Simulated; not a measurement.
# CH6OS2Si: inputs that go wrong

Aim: try 3 inputs for CH6OS2Si as typed, read how each ends, and find what has to change.

Computed with an electronic-structure code, Gaussian basis. Level: the settings change from run to run.

### Step 1. The relaxed structure

The geometry comes from an earlier relaxation with PBE0-D4 in a triple-zeta def2 set; it is a stationary point, not always the lowest conformer.

SMILES `OC([SiH3])(S)S`, 11 atoms, charge 0, spin multiplicity 1.

Atoms are counted from 1 here; the program's logs count them from 0.

Bond lengths: O1–C2 1.415 Å, O1–H6 0.964 Å, C2–Si3 1.924 Å, C2–S4 1.821 Å, C2–S5 1.802 Å, Si3–H7 1.483 Å, Si3–H8 1.481 Å, Si3–H9 1.486 Å, S4–H10 1.345 Å, S5–H11 1.346 Å. Angles: C2–O1–H6 107.0°, O1–C2–Si3 109.8°, O1–C2–S4 111.4°, O1–C2–S5 108.0°, Si3–C2–S4 106.3°, Si3–C2–S5 106.7°, S4–C2–S5 114.4°, C2–Si3–H7 111.2°, C2–Si3–H8 107.6°, C2–Si3–H9 106.3°, H7–Si3–H8 111.0°, H7–Si3–H9 110.2°, H8–Si3–H9 110.4°, C2–S4–H10 97.0°, C2–S5–H11 95.8°.

### Step 2. Try 1

Contents of in.yaml:

```yaml
crystal:
  periodic: [false, false, false]
  atoms:
    - {symbol: O, position_ang: [-1.073805, 1.109726, 0.233684]}
    - {symbol: C, position_ang: [-0.110991, 0.184794, -0.234214]}
    - {symbol: Si, position_ang: [0.239680, -1.134310, 1.121280]}
    - {symbol: S, position_ang: [1.480609, 0.998790, -0.579280]}
    - {symbol: S, position_ang: [-0.819121, -0.693444, -1.638877]}
    - {symbol: H, position_ang: [1.426183, -2.207025, 0.658390]}
    - {symbol: H, position_ang: [1.126183, -2.207025, 0.608390]}
    - {symbol: H, position_ang: [-1.063302, -1.686918, 1.557251]}
    - {symbol: H, position_ang: [0.898127, -0.416164, 2.243177]}
    - {symbol: H, position_ang: [1.103673, 1.623550, -1.709692]}
    - {symbol: H, position_ang: [-1.110577, 0.408048, -2.355996]}
basis:
  gaussian: {orbitals: "6-31++G**", final_grid: {core_spheres: 8, valence_spheres: 7, degree: 23}}
hamiltonian: {xc: {name: HF}}
correlation: {method: ccsd_t, electrons: all}
```

Started as:

```
$ dft run in.yaml --threads 4 --pin off --events-out ev --progress --plain --max-ram 10444MiB
```

Log:

```text
Functional definition: HF
  name "HF"
  cite "Fock, Z. Phys. 61, 126 (1930) doi:10.1007/BF01340294"
  parent pbe
  exchange = exact_x
  correlation = 0
1254 factors; integrals over basis functions are off by at most 1.0e-3 eV
mean field evaluation 1: about -32631.4350 eV, gradient 5.0e1 eV
mean field evaluation 2: about -32631.5775 eV, gradient 5.1e1 eV
mean field evaluation 4: about -32638.1925 eV, gradient 7.6e0 eV
mean field evaluation 8: about -32638.4194 eV, gradient 6.9e-1 eV
mean field evaluation 16: about -32638.4242 eV, gradient 2.4e-6 eV
mean field -32638.42417275 eV, -1199.4399652301 hartree, gradient 2.4e-6 eV, S^2 0.000000; 0 other end points of the search recorded, 0 dependent functions left out
reference -32638.42417275 eV, -1199.4399652301 hartree; 33, 33 occupied and 110, 110 virtual orbitals, 1254 factors
second order -20.83237493 eV of doubles, -0.00000000 eV of singles
cycle   1  -21.12289768 eV  change   -2.9e-1 eV  update   1.8e-1
cycle   2  -21.79799181 eV  change   -6.8e-1 eV  update   8.1e-2
cycle   3  -22.09246510 eV  change   -2.9e-1 eV  update   5.3e-2
cycle   4  -22.12642783 eV  change   -3.4e-2 eV  update   2.5e-2
cycle   5  -22.10854813 eV  change    1.8e-2 eV  update   1.6e-2
cycle   6  -22.11234428 eV  change   -3.8e-3 eV  update   7.8e-3
cycle   7  -22.11625925 eV  change   -3.9e-3 eV  update   3.4e-3
cycle   8  -22.11588397 eV  change    3.8e-4 eV  update   1.6e-3
cycle   9  -22.11593870 eV  change   -5.5e-5 eV  update   7.8e-4
cycle  10  -22.11696710 eV  change   -1.0e-3 eV  update   4.3e-4
cycle  11  -22.11656041 eV  change    4.1e-4 eV  update   2.2e-4
cycle  12  -22.11629103 eV  change    2.7e-4 eV  update   1.1e-4
cycle  13  -22.11635689 eV  change   -6.6e-5 eV  update   6.1e-5
perturbative correction -0.89244254 eV, -0.0327966585 hartree
Total energy: -32661.43297218 eV, -1200.2855230132 hartree
```

Wall time 35 s (4 threads of Intel Xeon 6975P-C, shared host); peak memory 2 GiB.

What is wrong: The run converged, but a converged run isn't a right one. One atom was put on top of another. The shortest distance is 0.30 Å (H6–H7), against 0.96 Å in the relaxed molecule. Its energy is no property of the relaxed molecule. Cure: restore the atom's position.

### Step 3. Try 2

Contents of in.yaml:

```yaml
crystal:
  periodic: [false, false, false]
  atoms:
    - {symbol: O, position_ang: [-1.073805, 1.109726, 0.233684]}
    - {symbol: C, position_ang: [-0.110991, 0.184794, -0.234214]}
    - {symbol: Si, position_ang: [0.239680, -1.134310, 1.121280]}
    - {symbol: S, position_ang: [1.480609, 0.998790, -0.579280]}
    - {symbol: S, position_ang: [-0.819121, -0.693444, -1.638877]}
    - {symbol: H, position_ang: [-0.605074, 1.755852, 0.774775]}
    - {symbol: H, position_ang: [1.126183, -2.207025, 0.608390]}
    - {symbol: H, position_ang: [-1.063302, -1.686918, 1.557251]}
    - {symbol: H, position_ang: [0.898127, -0.416164, 2.243177]}
    - {symbol: H, position_ang: [1.103673, 1.623550, -1.709692]}
    - {symbol: H, position_ang: [-1.110577, 0.408048, -2.355996]}
basis:
  gaussian: {orbitals: STO-3G, final_grid: {core_spheres: 1, valence_spheres: 1, degree: 3}}
hamiltonian: {xc: {name: PBE}}
output: {forces: true}
```

Same command.

Log:

```text
Functional definition: PBE
  name "PBE"
  cite "Perdew, Burke & Ernzerhof, Phys. Rev. Lett. 77, 3865 (1996) doi:10.1103/PhysRevLett.77.3865"
  parent pbe
  parameter kappa = 0.804
  parameter beta = 0.06672455060314922
  exchange = pbe_x(kappa = kappa, mu = beta*pi^2/3)
  correlation = pbe_c(beta = beta)
524 factors; integrals over basis functions are off by at most 3.4e-5 eV
mean field evaluation 1: about -32336.5695 eV, gradient 2.1e1 eV
mean field evaluation 2: about -32335.3475 eV, gradient 3.1e1 eV
mean field evaluation 4: about -32338.0695 eV, gradient 1.2e0 eV
mean field evaluation 8: about -32291.9614 eV, gradient 9.7e0 eV
mean field evaluation 16: about -32292.4217 eV, gradient 1.0e-4 eV
mean field -32292.42173030 eV, -1186.7246099990 hartree, gradient 3.3e-5 eV, S^2 0.000000; 0 other end points of the search recorded, 0 dependent functions left out
the calculation of the forces begins
reference -32292.42173270 eV, -1186.7246100872 hartree; 33, 33 occupied and 10, 10 virtual orbitals, 524 factors
Total energy: -32292.42173270 eV, -1186.7246100872 hartree
Atom 0 at    -1.073805     1.109726     0.233684 Å, force     9.212126    -7.394264     0.951043 eV/Å
Atom 1 at    -0.110991     0.184794    -0.234214 Å, force     3.564900    -3.834090    -3.984608 eV/Å
Atom 2 at     0.239680    -1.134310     1.121280 Å, force    -8.622374    11.258757    -0.608149 eV/Å
Atom 3 at     1.480609     0.998790    -0.579280 Å, force    -2.810370    -2.768378    14.388548 eV/Å
Atom 4 at    -0.819121    -0.693444    -1.638877 Å, force    -5.773960     1.683752    11.273960 eV/Å
Atom 5 at    -0.605074     1.755852     0.774775 Å, force    -0.197936    -3.784544    -3.430550 eV/Å
Atom 6 at     1.126183    -2.207025     0.608390 Å, force     1.184613     1.729809    -1.673272 eV/Å
Atom 7 at    -1.063302    -1.686918     1.557251 Å, force     1.010260    -0.868281    -2.424731 eV/Å
Atom 8 at     0.898127    -0.416164     2.243177 Å, force     1.693599    -0.491183    -4.402799 eV/Å
Atom 9 at     1.103673     1.623550    -1.709692 Å, force    -1.526286     4.331442    -6.960583 eV/Å
Atom 10 at    -1.110577     0.408048    -2.355996 Å, force     2.265429     0.136982    -3.128858 eV/Å
Dipole moment:    -0.053186     0.017938     0.512224 e Å
```

Wall time 0.3 s (4 threads of Intel Xeon 6975P-C, shared host); peak memory 0.47 GiB.

Diagnosis: The run converged, but a converged run isn't a right one. The integration grid is far too coarse. Its energy carries the error of the grid. To mend it, drop final_grid and take the default grid.

### Step 4. Try 3

Contents of in.yaml:

```yaml
crystal:
  periodic: [false, false, false]
  atoms:
    - {symbol: O, position_ang: [-2.029198, 2.097079, 0.441600]}
    - {symbol: C, position_ang: [-0.209743, 0.349211, -0.442600]}
    - {symbol: Si, position_ang: [0.452929, -2.143536, 2.118913]}
    - {symbol: S, position_ang: [2.797947, 1.887441, -1.094681]}
    - {symbol: S, position_ang: [-1.547915, -1.310419, -3.097029]}
    - {symbol: H, position_ang: [-1.143425, 3.318080, 1.464114]}
    - {symbol: H, position_ang: [2.128178, -4.170674, 1.149691]}
    - {symbol: H, position_ang: [-2.009350, -3.187815, 2.942778]}
    - {symbol: H, position_ang: [1.697215, -0.786437, 4.238993]}
    - {symbol: H, position_ang: [2.085640, 3.068066, -3.230850]}
    - {symbol: H, position_ang: [-2.098688, 0.771100, -4.452188]}
basis:
  gaussian: {orbitals: def2-SVP}
total_charge: -1
magnetization: {spin_polarized: true, initial_magnetization: 1}
hamiltonian: {xc: {name: B3LYP}, dispersion: d3bj}
scf: {lower_state_search: off}
output: {forces: true}
```

Same command.

Log:

```text
Functional definition: B3LYP
  name "B3LYP"
  cite "Stephens, Devlin, Chabalowski & Frisch, J. Phys. Chem. 98, 11623 (1994) doi:10.1021/j100096a001"
  cite "Becke, Phys. Rev. A 38, 3098 (1988) doi:10.1103/PhysRevA.38.3098"
  cite "Lee, Yang & Parr, Phys. Rev. B 37, 785 (1988) doi:10.1103/PhysRevB.37.785"
  cite "Vosko, Wilk & Nusair, Can. J. Phys. 58, 1200 (1980) doi:10.1139/p80-159"
  parameter a0 = 0.2
  parameter ax = 0.72
  parameter ac = 0.81
  exchange = (1 - a0 - ax)*slater_x + ax*b88_x + a0*exact_x
  correlation = (1 - ac)*vwn_rpa_c + ac*lyp_c
these checks for a lower state are left out or cut short: stability, starts, cluster_reference, orbital_swaps, neighbouring_geometries, increment
1085 factors; integrals over basis functions are off by at most 8.7e-4 eV
mean field evaluation 1: about -32663.6675 eV, gradient 4.4e1 eV
mean field evaluation 2: about -32291.3885 eV, gradient 1.6e2 eV
mean field evaluation 4: about -32565.3379 eV, gradient 1.0e2 eV
mean field evaluation 8: about -32689.9898 eV, gradient 6.4e0 eV
mean field evaluation 16: about -32691.7769 eV, gradient 3.5e-4 eV
mean field -32691.77689482 eV, -1201.4006416024 hartree, gradient 3.9e-6 eV, S^2 5.225666; 0 other end points of the search recorded, 0 dependent functions left out
the calculation of the forces begins
reference -32691.77740952 eV, -1201.4006605173 hartree; 34, 33 occupied and 78, 79 virtual orbitals, 1085 factors
Total energy: -32692.10340426 eV, -1201.4126406030 hartree
Atom 0 at    -2.029198     2.097079     0.441600 Å, force     1.707914     1.005340     1.034520 eV/Å
Atom 1 at    -0.209743     0.349211    -0.442600 Å, force    -0.226124     0.192997     0.150249 eV/Å
Atom 2 at     0.452929    -2.143536     2.118913 Å, force     0.049373    -0.259932     0.378246 eV/Å
Atom 3 at     2.797947     1.887441    -1.094681 Å, force    -0.822561     0.288009    -0.864643 eV/Å
Atom 4 at    -1.547915    -1.310419    -3.097029 Å, force    -0.018859     1.233214    -0.156499 eV/Å
Atom 5 at    -1.143425     3.318080     1.464114 Å, force    -1.104688    -1.634922    -1.355555 eV/Å
Atom 6 at     2.128178    -4.170674     1.149691 Å, force    -0.657002     0.794096     0.373840 eV/Å
Atom 7 at    -2.009350    -3.187815     2.942778 Å, force     0.981341     0.407231    -0.324718 eV/Å
Atom 8 at     1.697215    -0.786437     4.238993 Å, force    -0.486374    -0.536229    -0.829310 eV/Å
Atom 9 at     2.085640     3.068066    -3.230850 Å, force     0.328254    -0.540005     0.978452 eV/Å
Atom 10 at    -2.098688     0.771100    -4.452188 Å, force     0.248727    -0.949798     0.615418 eV/Å
Dipole moment:     0.147178     0.372460    -0.571790 e Å
Checks for a lower state left out: stability, starts, cluster_reference, orbital_swaps, neighbouring_geometries, increment
```

Run time: 1.9 s. Hardware: 4 threads of Intel Xeon 6975P-C, shared host; peak memory 0.47 GiB.

What is wrong: The run converged, but a converged run isn't a right one. The coordinates are in bohr but typed as ångström. The shortest distance is 1.82 Å (O1–H6), against 0.96 Å in the relaxed molecule. It also asks for charge -1 and multiplicity 2, another species or state than the molecule above. Its energy is no property of the relaxed molecule. Cure: take the coordinates from the file in ångström, and set charge and spin to those of the species named.

### Step 5. How the tries ended

| try | level | ended | cause | time |
| --- | --- | --- | --- | --- |
| 1 | CCSD(T)/6-31++G** | converged | one atom was put on top of another | 35 s |
| 2 | PBE/STO-3G | converged | the integration grid is far too coarse | 0.3 s |
| 3 | B3LYP/def2-SVP | converged | the coordinates are in bohr but typed as ångström | 1.9 s |

3 converged. The dangerous case is the input that converges on a wrong geometry, charge, spin, basis or grid: often only a look at the input shows it.
